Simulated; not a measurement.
# NaF: response to strain

NaF is deformed so: x and y strained by -4 %, z held. What stress and forces result, by LAPW, PAW and all-electron datasets made for the crystal?

Method: DFT PBE, scalar-relativistic.

## Step 1: The starting structure

The structure is cubic, space group Fm-3m (No. 225). The conventional cell has a = 4.647 Å, b = 4.647 Å, c = 4.647 Å, α = 90.00°, β = 90.00°, γ = 90.00°. Around Na (site symmetry m-3m) lie 6 F at 2.32 Å. F (site symmetry m-3m) is surrounded by 6 Na at 2.32 Å.

Structure file:

```xyz
2
Lattice="0.0000 2.3233 2.3233 2.3233 0.0000 2.3233 2.3233 2.3233 0.0000" Properties=species:S:1:pos:R:3 pbc="T T T"
Na    0.0000    0.0000    0.0000
F     2.3233    2.3233    2.3233
```

Atoms are numbered in the order of the input: Na1, F2.

## Step 2: The deformed structure

Space group Fm-3m before, I4/mmm after.

## Step 3: Full-potential LAPW

File input.yaml:

```yaml
crystal:
  lattice:
    - [0.0, 2.230368, 2.3233]
    - [2.230368, 0.0, 2.3233]
    - [2.230368, 2.230368, 0.0]
  atoms:
    - { symbol: Na, position: [0.0, 0.0, 0.0] }
    - { symbol: F, position: [0.5, 0.5, 0.5] }
kpoints:
  mp_grid: { grid: [10, 10, 10] }
scf:
  occupations: { method: fermi_dirac, width: 0.02 }
hamiltonian:
  xc: pbe
  pseudopotentials: { kind: all_electron, lapw: { basis_error: 0.0005 } }
output:
  forces: true
  stress: true
  eigenvalues: true
```

On the command line:

```bash
> dft run input.yaml --threads 1 --pin off --max-ram 2048MiB --backend cpu --events-out ev --progress --plain --runs-dir out
```

Log, shortened:

```text
LAPW: plane waves up to 8.959 Å⁻¹, error target 5.0e-4 eV per atom; small_component_spin mean_spin; F in spheres of 1.112 Å, 7 of its electrons in bands, Dirac shells []; Na in spheres of 1.119 Å, 9 of its electrons in bands, Dirac shells []
[...]
Pseudopotentials: kind: all_electron
Pseudopotential: Na, LAPW, valence charge 9, Koelling and Harmon's equation, gaussian nucleus
Pseudopotential: F, LAPW, valence charge 7, Koelling and Harmon's equation, gaussian nucleus
Functional definition: PBE
[...]
Crystal: 2 atoms, lattice volume = 23.115 Å³
Basis set: ecut = 305.7768815186206 eV, 283 PW (Γ), FFT grids on a1−a2, a2, a3, exchange–correlation at level 2
Bands: 12, of which v1, the nominal top of the filled ones, is band 8 counted from 1 (7 counted from 0)
Symmetry: 16 space group operations
Space group: I4/mmm (ITA 139), of the structure as read, at distance tolerance 2.8e-5 Å
k-points: 102 of 1000
[...]
SCF iter   1: F=—  HF=-7142.325006 eV  |F-HF|=—  |Δ(HF+E_count)|=         —  Δρ=5.55e-2  dr2=8.56e-1  ethr=5.36e-3  ⟨swp⟩=2.0  Hψ=7851  notcnv=0
[...]
the basis was enlarged: its passes take 419.8 KiB over the memory plan, 1 of 1 planned eigensolver slots
[...]
SCF iter   7: F=-7141.444574 eV  HF=-7141.444574 eV  |F-HF|=1.87e-8  |Δ(HF+E_count)|=   3.15e-7  Δρ=5.88e-6  dr2=8.26e-9  ethr=4.10e-9  ⟨swp⟩=2.9  Hψ=3382  notcnv=0
[...]
SCF converged after 7 iterations
Free energy (F): -7141.444574 eV
[...]
E sigma→0 (E₀):  -7141.444574 eV
Fermi energy:    4.754364 eV
[...]
--- Forces (eV/Å), atoms counted from 1 ---
  atom   1  Na     0.00000000     0.00000000     0.00000000
  atom   2  F      0.00000000     0.00000000    -0.00000000
[...]
--- Stress (GPa, compression-positive) ---
        8.716998       0.000000       0.000000
        0.000000       8.716998       0.000000
        0.000000       0.000000       3.875636
  P = ⅓ Tr σ = 7.1032 GPa (71.032 kbar)
--- Band table (eV; the first three rows and the last of 102) ---
  k-point 0: bands = ["-45.5182", "-17.9182", "-17.3788", "-17.3676", "-17.3676", "1.3654", "1.3743", "1.3743", "8.0935", "20.6940", "21.0025", "21.0025"]
[...]
```

It took 6.1 s on 1 thread, shared host.

Result: pressure 7.10 GPa; gap on the k mesh 6.72 eV.

## Step 4: PAW on the default files

input.yaml, as its differences from that of step 3:

```diff
@@ -14,3 +14,3 @@
   xc: pbe
-  pseudopotentials: { kind: all_electron, lapw: { basis_error: 0.0005 } }
+  pseudopotentials: { kind: paw }
 output:
@@ -19 +19,2 @@
   eigenvalues: true
+  efg: { contact_densities: true }
```

On the command line:

```bash
> dft run input.yaml --threads 1 --pin off --max-ram 2048MiB --backend cpu --events-out ev --progress --plain --runs-dir out
```

Log, shortened:

```text
[...]
Pseudopotentials: kind: paw
Pseudopotential: Na, paw, valence charge 9, recommended cutoff 420 eV (normal)
Pseudopotential: F, paw, valence charge 7, recommended cutoff 420 eV (normal)
Functional definition: PBE
[...]
Crystal: 2 atoms, lattice volume = 23.115 Å³
Basis set: ecut = 420 eV, 459 PW (Γ), exchange–correlation on 48×48×48 points (8 copies of the dense FFT grid, shifted against one another)
Bands: 12, of which v1, the nominal top of the filled ones, is band 8 counted from 1 (7 counted from 0)
Symmetry: 16 space group operations
Space group: I4/mmm (ITA 139), of the structure as read, at distance tolerance 2.8e-5 Å
k-points: 102 of 1000
[...]
SCF iter   1: F=—  HF=-2297.367247 eV  |F-HF|=—  |Δ(HF+E_count)|=         —  Δρ=6.77e-4  dr2=5.38e-5  ethr=1.77e-3  ⟨swp⟩=5.9  Hψ=6927  notcnv=0
[...]
Fermi energy:    4.981504 eV
[...]
--- Forces (eV/Å), atoms counted from 1 ---
  atom   1  Na    -0.00000000    -0.00000000    -0.00000000
  atom   2  F      0.00000000     0.00000000     0.00000000
[...]
--- Stress (GPa, compression-positive) ---
        8.672280       0.000000       0.000000
        0.000000       8.672280       0.000000
        0.000000      -0.000000       3.859788
  P = ⅓ Tr σ = 7.0681 GPa (70.681 kbar)
--- PAW observables at the nuclei: V_zz in 10²¹ V/m², potentials from the cell's mean, atoms counted from 1 ---
  atom   1  Na V_zz =    +0.618817   η = 0.0000   by run symmetry: allowed
            electrostatic potential = -977.558831 V   contact ρ = 5904.523001 e/Å³
  atom   2  F  V_zz =    +0.398032   η = 0.0000   by run symmetry: allowed
            electrostatic potential = -735.998390 V   contact ρ = 3125.926085 e/Å³
--- Band table (eV; the first three rows and the last of 102) ---
  k-point 0: bands = ["-45.2822", "-17.6955", "-17.1417", "-17.1298", "-17.1298", "1.5890", "1.5983", "1.5983", "8.3238", "20.9237", "21.2307", "21.2307"]
[...]
```

It took 1.6 s on 1 thread, shared host.

This run gives: pressure 7.07 GPa; gap on the k mesh 6.73 eV; Vzz Na1 0.62 (η = 0.00), F2 0.40 (η = 0.00) (10²¹ V/m²).

## Step 5: All-electron PAW on datasets made for the crystal

input.yaml, as its differences from that of step 4:

```diff
@@ -14,3 +14,3 @@
   xc: pbe
-  pseudopotentials: { kind: paw }
+  pseudopotentials: { kind: all_electron, datasets: crystal }
 output:
```

On the command line:

```bash
> dft run input.yaml --threads 1 --pin off --max-ram 2048MiB --backend cpu --events-out ev --progress --plain --runs-dir out
```

Log, shortened:

```text
[...]
Pseudopotentials: kind: all_electron
Pseudopotential: Na, paw, valence charge 9, recommended cutoff 320 eV (normal), Koelling and Harmon's equation, gaussian nucleus
Pseudopotential: F, paw, valence charge 7, recommended cutoff 320 eV (normal), Koelling and Harmon's equation, gaussian nucleus
Functional definition: PBE
[...]
Crystal: 2 atoms, lattice volume = 23.115 Å³
Basis set: ecut = 320 eV, 315 PW (Γ), exchange–correlation on 40×40×40 points (8 copies of the dense FFT grid, shifted against one another)
Bands: 12, of which v1, the nominal top of the filled ones, is band 8 counted from 1 (7 counted from 0)
Symmetry: 16 space group operations
Space group: I4/mmm (ITA 139), of the structure as read, at distance tolerance 2.8e-5 Å
k-points: 102 of 1000
[...]
--- Forces (eV/Å), atoms counted from 1 ---
  atom   1  Na    -0.00000000     0.00000000    -0.00000000
  atom   2  F      0.00000000     0.00000000    -0.00000000
[...]
--- Stress (GPa, compression-positive) ---
        8.714667       0.000000       0.000000
        0.000000       8.714667       0.000000
        0.000000       0.000000       3.876600
  P = ⅓ Tr σ = 7.1020 GPa (71.020 kbar)
--- PAW observables at the nuclei: V_zz in 10²¹ V/m², potentials from the cell's mean, atoms counted from 1 ---
  atom   1  Na V_zz =    +0.633933   η = 0.0000   by run symmetry: allowed
            electrostatic potential = -977.478769 V   contact ρ = 5907.352271 e/Å³
  atom   2  F  V_zz =    +0.392277   η = 0.0000   by run symmetry: allowed
            electrostatic potential = -736.011949 V   contact ρ = 3126.918664 e/Å³
--- Band table (eV; the first three rows and the last of 102) ---
  k-point 0: bands = ["-45.5182", "-17.9183", "-17.3788", "-17.3677", "-17.3677", "1.3654", "1.3742", "1.3742", "8.0932", "20.6937"]
[...]
```

It took 4.9 s on 1 thread, shared host.

This run gives: pressure 7.10 GPa; gap on the k mesh 6.72 eV; Vzz Na1 0.63 (η = 0.00), F2 0.39 (η = 0.00) (10²¹ V/m²).

## Step 6: Stress and forces compared

Stress (GPa, compression positive):

```csv
method,xx,yy,zz,yz,xz,xy
LAPW,8.72,8.72,3.88,0.00,0.00,0.00
PAW,8.67,8.67,3.86,0.00,0.00,0.00
crystal datasets,8.71,8.71,3.88,0.00,0.00,0.00
```

| method | pressure (GPa) | gap on the k mesh (eV) | Vzz Na1 (10²¹ V/m²) | Vzz F2 (10²¹ V/m²) | SCF cycles, all passes | time |
| --- | --- | --- | --- | --- | --- | --- |
| LAPW | 7.10 | 6.72 | – | – | 7 | 6.1 s |
| PAW | 7.07 | 6.73 | 0.62 | 0.40 | 6 | 1.6 s |
| crystal datasets | 7.10 | 6.72 | 0.63 | 0.39 | 7 | 4.9 s |

## Step 7: Summary of results

```
                                 quantity                                           value
                                 pressure  LAPW 7.10, PAW 7.07, crystal datasets 7.10 GPa
largest shear or deviatoric stress (LAPW)                                        3.23 GPa
```

What this shows: The largest part of the stress beyond the pressure is 3.23 GPa in size, in the zz component; the atoms are carried along and not relaxed. No run of the undeformed cell stands beside it, so the pressure holds what the given cell had before the change. PAW: stress within 0.04 GPa of LAPW. Crystal datasets: stress within 0.01 GPa of LAPW.
